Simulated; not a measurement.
# An interface of W on Re, part 3 of 3

Aim: for Re, strain W to the base's plane, then build the interface, and read its line-up and energy.

DFT r2SCAN, scalar-relativistic, plane waves, PAW. The steps go on from the part before.

## 10. The interface relaxed

Contents of input.yaml:

```yaml
crystal:
  lattice:
    - [2.7530814355, 0.0, 0.0]
    - [-1.3765407178, 2.3842384618, 0.0]
    - [13.7852599295, 7.9589235311, 18.4903593213]
  atoms:
    - { symbol: Re, position: [0.4861325474, 0.2430662737, 0.0270411186] }
    - { symbol: Re, position: [0.3411605719, 0.170580286, 0.1486115835] }
    - { symbol: Re, position: [0.1961885964, 0.0980942982, 0.2701820485] }
    - { symbol: Re, position: [0.0512166209, 0.0256083104, 0.3917525134] }
    - { symbol: W, position: [0.0512166209, 0.0256083104, 0.5167525134] }
    - { symbol: W, position: [0.1961885964, 0.0980942982, 0.6451820485] }
    - { symbol: W, position: [0.3411605719, 0.170580286, 0.7736115835] }
    - { symbol: W, position: [0.4861325474, 0.2430662737, 0.9020411186] }
basis:
  ecutwfc: 500
kpoints:
  mp_grid: { grid: [15, 15, 2] }
hamiltonian:
  xc: r2scan
scf:
  occupations: { method: gaussian, width: 0.1 }
output:
  forces: true
  stress: true
  eigenvalues: true
  populations: true
relax:
  adjacent_minimum: "off"
  f_tol: 0.02
  max_steps: 70
  cell: { fix: [a, b, gamma], stress_tol: 0.15 }
```

Command:

```
$ dft run input.yaml --threads 2 --pin off --max-ram 6144MiB --backend cpu --events-out ev --progress --plain --runs-dir out
```

What it wrote:

```text
Warning: RAYON_NUM_THREADS=2 ignored (pool sized by the plan → 2); use --threads N
Engine: dft, x86_64-unknown-linux-gnu
Pseudopotentials: kind: paw
Pseudopotential: Re, paw, valence charge 15, recommended cutoff 500 eV (meta_gga), Re.paw
Pseudopotential: W, paw, valence charge 14, recommended cutoff 500 eV (meta_gga), W.paw
Functional definition: r2SCAN
  parameter k0 = 0.174
  parameter k1 = 0.065
  parameter a1 = 4.9479
  exchange = r2scan_x(k0 = k0, k1 = k1, a1 = a1)
  correlation = r2scan_c
Crystal: 8 atoms, lattice volume = 121.371 Å³
Basis set: ecut = 500 eV, 2989 PW (Γ), exchange–correlation on 96×96×720 points (64 copies of the dense FFT grid, shifted against one another)
Bands: 70, of which v1, the nominal top of the filled ones, is band 58 counted from 1 (57 counted from 0)
Symmetry: 4 space group operations
Space group: C2/m (ITA 12), of the structure as read, at distance tolerance 5.0e-5 Å
k-points: 128 of 450
Non-local potential: Re, projectors of the file, l = 0: 3, l = 1: 2, l = 2: 2, l = 3: 1
Non-local potential: W, projectors of the file, l = 0: 3, l = 1: 2, l = 2: 2, l = 3: 1
PAW form: soft (Blöchl's): semilocal exchange-correlation on the pseudo side does not see the compensation charge
PAW frozen core: Re, regenerated for the run's functional (the file was generated under x = pbe(κ = 0.804, μ = 0.2195149727645171), c = pbe(β = 0.06672455060314922))
PAW frozen core: W, regenerated for the run's functional (the file was generated under x = pbe(κ = 0.804, μ = 0.2195149727645171), c = pbe(β = 0.06672455060314922))
PAW one-centre angular grid: Re, 590 points (default); XC on 160 Gauss nodes
PAW one-centre angular grid: W, 590 points (default); XC on 160 Gauss nodes
Initial density: superposition of atomic densities (neutral atoms: chi_scale 0, normalization atom), corrected by the library's trained network
Initial wavefunctions: pseudopotential atomic-orbital guess
Functional: x = r2scan, c = r2scan; τ floored in thin density (d = 2e-4 eV/Å³)
SCF iter   1: F=—  HF=-85110.320629 eV  |F-HF|=—  |Δ(HF+E_count)|=         —  Δρ=1.27e-2  dr2=4.91e0  dr2_τ=5.85e-1  ethr=1.77e-3  ⟨swp⟩=4.7  Hψ=29992  notcnv=0
preconditioner: auto → Kerker (q_TF=auto, 2.708 Å⁻¹)  [metal: Δε(μ)=0.002 eV  Ē_g=5.575 eV  σ=0.100 eV  W_gap=0.01  n_scr=38 (ndim 8)  ℏωp=24.3 eV  f_vac=0.000  D(μ)=4.82/eV (n_scr^D=32)]
SCF iter   2: F=—  HF=-85110.388840 eV  |F-HF|=—  |Δ(HF+E_count)|=   6.82e-2  Δρ=5.54e-3  dr2=2.40e-1  dr2_τ=1.86e-2  ethr=1.77e-3  ⟨swp⟩=1.0  Hψ=10368  notcnv=0  defer=2
SCF iter   3: F=—  HF=-85110.397214 eV  |F-HF|=—  |Δ(HF+E_count)|=   8.37e-3  Δρ=2.74e-3  dr2=3.52e-2  dr2_τ=6.69e-4  ethr=2.06e-4  ⟨swp⟩=1.0  Hψ=8389  notcnv=0  defer=264
SCF iter   4: F=—  HF=-85110.398826 eV  |F-HF|=—  |Δ(HF+E_count)|=   1.61e-3  Δρ=8.23e-4  dr2=2.72e-3  dr2_τ=4.72e-4  ethr=3.03e-5  ⟨swp⟩=1.1  Hψ=8400  notcnv=0  defer=264
SCF iter   5: F=—  HF=-85110.398709 eV  |F-HF|=—  |Δ(HF+E_count)|=   1.16e-4  Δρ=2.90e-4  dr2=4.02e-4  dr2_τ=3.60e-5  ethr=2.34e-6  ⟨swp⟩=2.0  Hψ=11015  notcnv=0  defer=264
SCF iter   6: F=—  HF=-85110.398717 eV  |F-HF|=—  |Δ(HF+E_count)|=   8.05e-6  Δρ=7.75e-5  dr2=1.24e-4  dr2_τ=1.59e-6  ethr=3.46e-7  ⟨swp⟩=1.7  Hψ=9299  notcnv=0  defer=264
SCF iter   7: F=—  HF=-85110.398718 eV  |F-HF|=—  |Δ(HF+E_count)|=   3.23e-7  Δρ=2.20e-5  dr2=1.69e-6  dr2_τ=1.22e-7  ethr=1.07e-7  ⟨swp⟩=1.0  Hψ=8389  notcnv=0  defer=264
SCF iter   8: F=—  HF=-85110.398918 eV  |F-HF|=—  |Δ(HF+E_count)|=   2.00e-4  Δρ=8.13e-6  dr2=4.02e-7  dr2_τ=3.72e-8  ethr=1.45e-9  ⟨swp⟩=2.0  Hψ=11406  notcnv=0  defer=381
SCF iter   9: F=-85110.398918 eV  HF=-85110.398918 eV  |F-HF|=8.50e-8  |Δ(HF+E_count)|=   1.10e-8  Δρ=2.40e-6  dr2=8.79e-8  dr2_τ=2.10e-9  ethr=8.62e-11  ⟨swp⟩=9.0  Hψ=32612  notcnv=0
SCF 1 converged in 9 iterations: F = -85110.398918 eV  dr2 = 8.79e-8
relax step   1: F+E_penalty+E_count = -85110.39891751 eV  Δ(F+E_penalty+E_count) = +0.000e0 eV  max|allowed force component| = 6.898e-1 eV/Å  Δτ_max = 0.0000 Å  P = +6.773 GPa  Ω = 121.371 Å³  fix = [a, b, gamma]  reactions: a +4.452, b +16.367 GPa; gamma +6.879 GPa/rad  (9 SCF iters, dr2 threshold 1.00e-7 eV, accepted)
[... from here on, the SCF cycles and remarks between the steps are left out ...]
relax step   2: F+E_penalty+E_count = -85110.39394794 eV  Δ(F+E_penalty+E_count) = +4.970e-3 eV  max|allowed force component| = 9.843e-1 eV/Å  Δτ_max = 0.1326 Å  P = +9.358 GPa  Ω = 121.058 Å³  energy of the carried Pulay correction = +1.228e-4 eV  fix = [a, b, gamma]  (8 SCF iters, dr2 threshold 8.00e-7 eV, rejected (line search))
relax step   3: F+E_penalty+E_count = -85110.47368251 eV  Δ(F+E_penalty+E_count) = -7.477e-2 eV  max|allowed force component| = 2.379e-1 eV/Å  Δτ_max = 0.0656 Å  P = +5.830 GPa  Ω = 121.778 Å³  energy of the carried Pulay correction = -1.592e-4 eV  fix = [a, b, gamma]  reactions: a +4.360, b +14.074 GPa; gamma +5.608 GPa/rad  (11 SCF iters, accepted)
relax step   4: F+E_penalty+E_count = -85110.47464966 eV  Δ(F+E_penalty+E_count) = -9.672e-4 eV  max|allowed force component| = 3.225e-1 eV/Å  Δτ_max = 0.0983 Å  P = +7.596 GPa  Ω = 121.244 Å³  energy of the carried Pulay correction = +4.969e-5 eV  fix = [a, b, gamma]  reactions: a +5.997, b +13.457 GPa; gamma +4.307 GPa/rad  (9 SCF iters, dr2 threshold 8.00e-7 eV, accepted)
relax step   5: F+E_penalty+E_count = -85110.42120746 eV  Δ(F+E_penalty+E_count) = +5.344e-2 eV  max|allowed force component| = 5.170e-1 eV/Å  Δτ_max = 0.1002 Å  P = +6.318 GPa  Ω = 121.693 Å³  energy of the carried Pulay correction = -1.262e-4 eV  fix = [a, b, gamma]  (10 SCF iters, dr2 threshold 8.00e-7 eV, rejected (line search))
relax step   6: F+E_penalty+E_count = -85110.49283749 eV  Δ(F+E_penalty+E_count) = -1.819e-2 eV  max|allowed force component| = 2.595e-2 eV/Å  Δτ_max = 0.0430 Å  P = +5.867 GPa  Ω = 121.758 Å³  energy of the carried Pulay correction = -1.514e-4 eV  fix = [a, b, gamma]  reactions: a +4.614, b +13.095 GPa; gamma +4.897 GPa/rad  (11 SCF iters, accepted)
relax step   7: F+E_penalty+E_count = -85110.49322564 eV  Δ(F+E_penalty+E_count) = -3.882e-4 eV  max|allowed force component| = 3.180e-2 eV/Å  Δτ_max = 0.0077 Å  P = +6.019 GPa  Ω = 121.699 Å³  energy of the carried Pulay correction = -1.286e-4 eV  fix = [a, b, gamma]  reactions: a +4.807, b +13.098 GPa; gamma +4.787 GPa/rad  (7 SCF iters, dr2 threshold 2.03e-7 eV, accepted)
relax step   8: F+E_penalty+E_count = -85110.49327137 eV  Δ(F+E_penalty+E_count) = -4.573e-5 eV  max|allowed force component| = 2.463e-2 eV/Å  Δτ_max = 0.0054 Å  P = +5.827 GPa  Ω = 121.773 Å³  energy of the carried Pulay correction = -1.572e-4 eV  fix = [a, b, gamma]  reactions: a +4.674, b +12.925 GPa; gamma +4.764 GPa/rad  (7 SCF iters, dr2 threshold 6.32e-8 eV, accepted)
relax step   9: F+E_penalty+E_count = -85110.49336566 eV  Δ(F+E_penalty+E_count) = -9.429e-5 eV  max|allowed force component| = 2.823e-3 eV/Å  Δτ_max = 0.0020 Å  P = +5.923 GPa  Ω = 121.733 Å³  energy of the carried Pulay correction = -1.417e-4 eV  fix = [a, b, gamma]  reactions: a +4.724, b +13.022 GPa; gamma +4.791 GPa/rad  (6 SCF iters, dr2 threshold 3.79e-8 eV, accepted)
relax step  10: F+E_penalty+E_count = -85110.49358894 eV  Δ(F+E_penalty+E_count) = -2.233e-4 eV  max|allowed force component| = 2.836e-3 eV/Å  Δτ_max = 0.0000 Å  P = +5.924 GPa  Ω = 121.733 Å³  fix = [a, b, gamma]  reactions: a +4.727, b +13.020 GPa; gamma +4.788 GPa/rad  stress off target by 2.73e-2 GPa on what of the cell is left free  SCF on the basis re-selected at this cell (its energy is not comparable with the rows above)  (5 SCF iters)
basis re-selected at this cell: Δ(F+E_penalty+E_count) = -2.233e-4 eV, ΔP = +0.002 GPa vs the last step (what re-selecting the basis moved, of the pressure what is left beyond the Pulay correction that the steps carried, after the strain that the cell walked since its last selection, with what the two solves' SCF thresholds leave and, on support functions, any second-order correction that the steps lacked; it is no measure of the basis error at this ecutwfc). This SCF's stress stands 2.73e-2 GPa from its target on what of the cell is left free (relax.cell.stress_tol is 1.50e-1 GPa) and its largest allowed force component is 2.84e-3 eV/Å (relax.f_tol is 2.00e-2 eV/Å): within both
SCF converged after 5 iterations
Free energy (F): -85110.493589 eV
Harris-Foulkes:  -85110.493589 eV  (|F-HF|=3.49e-10)
Internal energy: -85110.466821 eV  (E = F + TS)
E sigma→0 (E₀):  -85110.480205 eV
Entropy (-TS):   -0.026768 eV (-3.346 meV/atom)
Fermi energy:    23.239064 eV
--- Per-component energies (eV) ---
  E_band       = -723.170481
  E_kinetic    = 3976.557564
  E_local      = -6127.766969  (includes V_loc(G=0)·N_el)
  E_nonlocal   = 203.667781
  E_hartree    = 2302.974437
  E_xc         = -2545.742241
  E_vxc        = -2405.394718  (∫ρ·V_xc dr)
  E_paw        = -69130.086995  (= ΣΔE_a)
  E_vpaw       = -1101.303329  (= ΣTr[D̂ρ^β])
  E_aug_tail   = -0.000342  (compensation charges beyond the density's cutoff)
  E_vtau       = 125.121459  (kinetic-family band-sum trace: ∫τ·v_τ [+ j·A + Jᵃ·Aᵃ] dr)
  E_ewald      = -13785.834778
  E_core_change = -4.235278  (= ΣΔE_core)
  E_smearing   = -0.026768  (= −TS)
  E_closure    = 0.000000  (closes the sum)
  Σ components = -85110.493589   (vs F -85110.493589, Δ=0.00e0)
--- Forces (eV/Å), atoms counted from 1 ---
  atom   1  Re    -0.00079681    -0.00046004    -0.00063186
  atom   2  Re     0.00057490     0.00033192     0.00182148
  atom   3  Re    -0.00057490    -0.00033192    -0.00182148
  atom   4  Re     0.00079681     0.00046004     0.00063186
  atom   5  W     -0.00010166    -0.00005870    -0.00189694
  atom   6  W     -0.00081081    -0.00046812     0.00283599
  atom   7  W      0.00081081     0.00046812    -0.00283599
  atom   8  W      0.00010166     0.00005870     0.00189694
  max |Σ_I F_I| component: 4.34e-19 eV/Å
--- Stress (GPa, compression-positive) ---
        5.171956      -6.410409      -0.025903
       -6.410409      12.574059      -0.014955
       -0.025904      -0.014956       0.027344
  P = ⅓ Tr σ = 5.9245 GPa (59.245 kbar)
--- Band table (eV; the first three rows and the last of 128) ---
  k-point 0: bands = ["-58.7365", "-58.6930", "-58.5854", "-58.5792", "-52.5306", "-52.4861", "-52.4411", "-52.4232", "-20.5451", "-20.2502", "-19.7044", "-19.5204", "-19.5151", "-19.4674", "-19.4674", "-19.4571", "-19.3684", "-19.3570", "-19.3516", "-19.3418", "-16.7554", "-16.4115", "-15.9926", "-15.6594", "-15.5093", "-15.4998", "-15.4717", "-15.4206", "-15.4083", "-15.4056", "-15.3334", "-15.2750", "12.8706", "13.6447", "13.7643", "15.2764", "15.2864", "16.0528", "16.3032", "16.6135", "20.3449", "20.4779", "20.6969", "20.8817", "21.1506", "21.2194", "21.2233", "21.4122", "21.4338", "21.5159", "21.5356", "21.7097", "21.7441", "21.7797", "21.7819", "22.2805", "22.6056", "22.7166", "22.8871", "22.9888", "23.1405", "23.1752", "23.2104", "23.4628", "24.1986", "24.5819", "24.6184", "24.6198", "24.6333", "25.4535"]
[... 3 lines left out ...]
--- Relaxed structure (9 steps of the walk, 7 accepted, 1 SCFs on fresh bases) ---
  F+E_penalty+E_count = -85110.49358894 eV   max|allowed force component| = 2.836e-3 eV/Å   (the final SCF, on the basis selected at the relaxed cell)
  cell:  # Å, volume = 121.7328 Å³
    - [2.7527491621076217, -0.00019183810289244088, -0.04277153337823825]
    - [-1.3765407177743665, 2.384238461814799, 2.6373011010189422e-12]
    - [13.49577763867922, 7.7917908527832545, 18.26889361036284]
  atoms:
    - { symbol: Re, position: [0.42051006503317157, 0.21025503251658584, 0.029428242618444848] }
    - { symbol: Re, position: [0.3308742833128019, 0.16543714165640117, 0.14688082983694553] }
    - { symbol: Re, position: [0.2064748849871978, 0.10323744249359879, 0.2719128021630545] }
    - { symbol: Re, position: [0.11683910326682767, 0.05841955163341428, 0.38936538938155524] }
    - { symbol: W, position: [0.017453704112667445, 0.008726852056334167, 0.5155493758653881] }
    - { symbol: W, position: [0.1820438844554637, 0.09102194222773186, 0.6447575068033168] }
    - { symbol: W, position: [0.3553052838445332, 0.17765264192226704, 0.7740361251966834] }
    - { symbol: W, position: [0.5198954641873303, 0.2599477320936656, 0.9032442561346118] }
--- Löwdin populations: 8 sites ---
  site symbol       q [e]
     0     Re     14.8315
     1     Re     14.8263
     2     Re     14.8263
     3     Re     14.8315
     4      W     13.8580
     5      W     13.8706
     6      W     13.8706
     7      W     13.8580
  spilling = 0.010580 (of n_electrons = 116.000000)
```

It took 3.6 min on 2 threads of AMD EPYC 9R45 (Zen 5), shared host; peak memory 1.5 GiB.

Step by step:

```csv
step,E - E(step 1) (eV/cell),largest force component (eV/Å),pressure (GPa),volume (Å³)
1,0.0000,0.6898,6.77,121.37
2,0.0050,0.9843,9.36,121.06
3,-0.0748,0.2379,5.83,121.78
4,-0.0757,0.3225,7.60,121.24
5,-0.0223,0.5170,6.32,121.69
6,-0.0939,0.0259,5.87,121.76
7,-0.0943,0.0318,6.02,121.70
8,-0.0944,0.0246,5.83,121.77
9,-0.0944,0.0028,5.92,121.73
10,-0.0947,0.0028,5.92,121.73
```

Step 1 is the start. Step 10 repeats the geometry before it on a plane-wave basis chosen anew for that cell, so its energy need not be comparable with the rows above. Steps 2, 5 were tried and not accepted.

|  | before | after | change |
| --- | --- | --- | --- |
| a (Å) | 2.753 | 2.753 | 0.0 % |
| b (Å) | 2.753 | 2.753 | 0.0 % |
| c (Å) | 24.398 | 24.013 | -1.6 % |
| β (°) | 55.60 | 56.62 | +1.8 % |
| volume (Å³/atom) | 15.17 | 15.22 | +0.3 % |
| shortest distance (Å) | 2.719 | 2.690 | -1.1 % |
| space group (0.01 Å) | C2/m | C2/m | same |

The run keeps the 4 symmetry operations of the start, so it could not have lowered the symmetry.

Plane-averaged electrostatic potential energy of an electron across the stack, counted from the Fermi level:

(z (Å), V (eV)): (0.00, -14.15), (0.41, -23.89), (0.82, -21.59), (1.03, -16.14), (1.44, -4.26), (1.85, -4.79), (2.27, -17.01), (2.68, -24.54), (3.09, -19.52), (3.30, -13.32), (3.71, -2.51), (4.12, -3.41), (4.53, -15.39), (4.95, -24.23), (5.15, -24.14), (5.56, -15.05), (5.98, -3.74), (6.39, -5.53), (6.80, -18.03), (7.21, -24.62), (7.42, -23.05), (7.83, -12.05), (8.24, -2.12), (8.65, -4.08), (9.07, -15.55), (9.27, -20.66), (9.68, -23.02), (10.10, -14.34), (10.51, -3.34), (10.92, -2.18), (11.13, -5.76), (11.54, -17.74), (11.95, -23.63), (12.36, -18.05), (12.78, -6.06), (13.19, -1.44), (13.39, -3.13), (13.81, -14.01), (14.22, -22.97), (14.63, -20.98), (15.04, -9.73), (15.25, -4.33), (15.66, -1.75), (16.07, -9.99), (16.48, -21.08), (16.90, -22.81), (17.31, -13.65), (17.52, -7.47), (17.93, -1.56), (18.34, -7.44)

By site:

```
atom  Löwdin electrons
 Re1             14.83
 Re2             14.83
 Re3             14.83
 Re4             14.83
  W5             13.86
  W6             13.87
  W7             13.87
  W8             13.86
```

The Löwdin counts miss 1.23 of the 116 electrons, which the atomic orbitals do not span, so they are no charges.

The plane's vectors are held, so a pressure remains.

## 11. Line-up and energies

```
                                      quantity              value
distance across the interface (one of the two)             2.34 Å
  slope of the mean potential in base and film  0.000, 0.000 eV/Å
```

## 12. Outcome

What follows sums up all 3 parts.

| quantity | value |
| --- | --- |
| strain of the film in the plane (xx, yy) | -3.1 %, -3.1 % |
| strain energy of the film | -133 meV/atom (negative: the film found a lower structure, or the meshes differ) |

**Reading.** Strained to the base's plane, the film's bulk left its structure, so no offsets or interface energies are read from this stack. The runs treat Re, W without spin-orbit coupling.
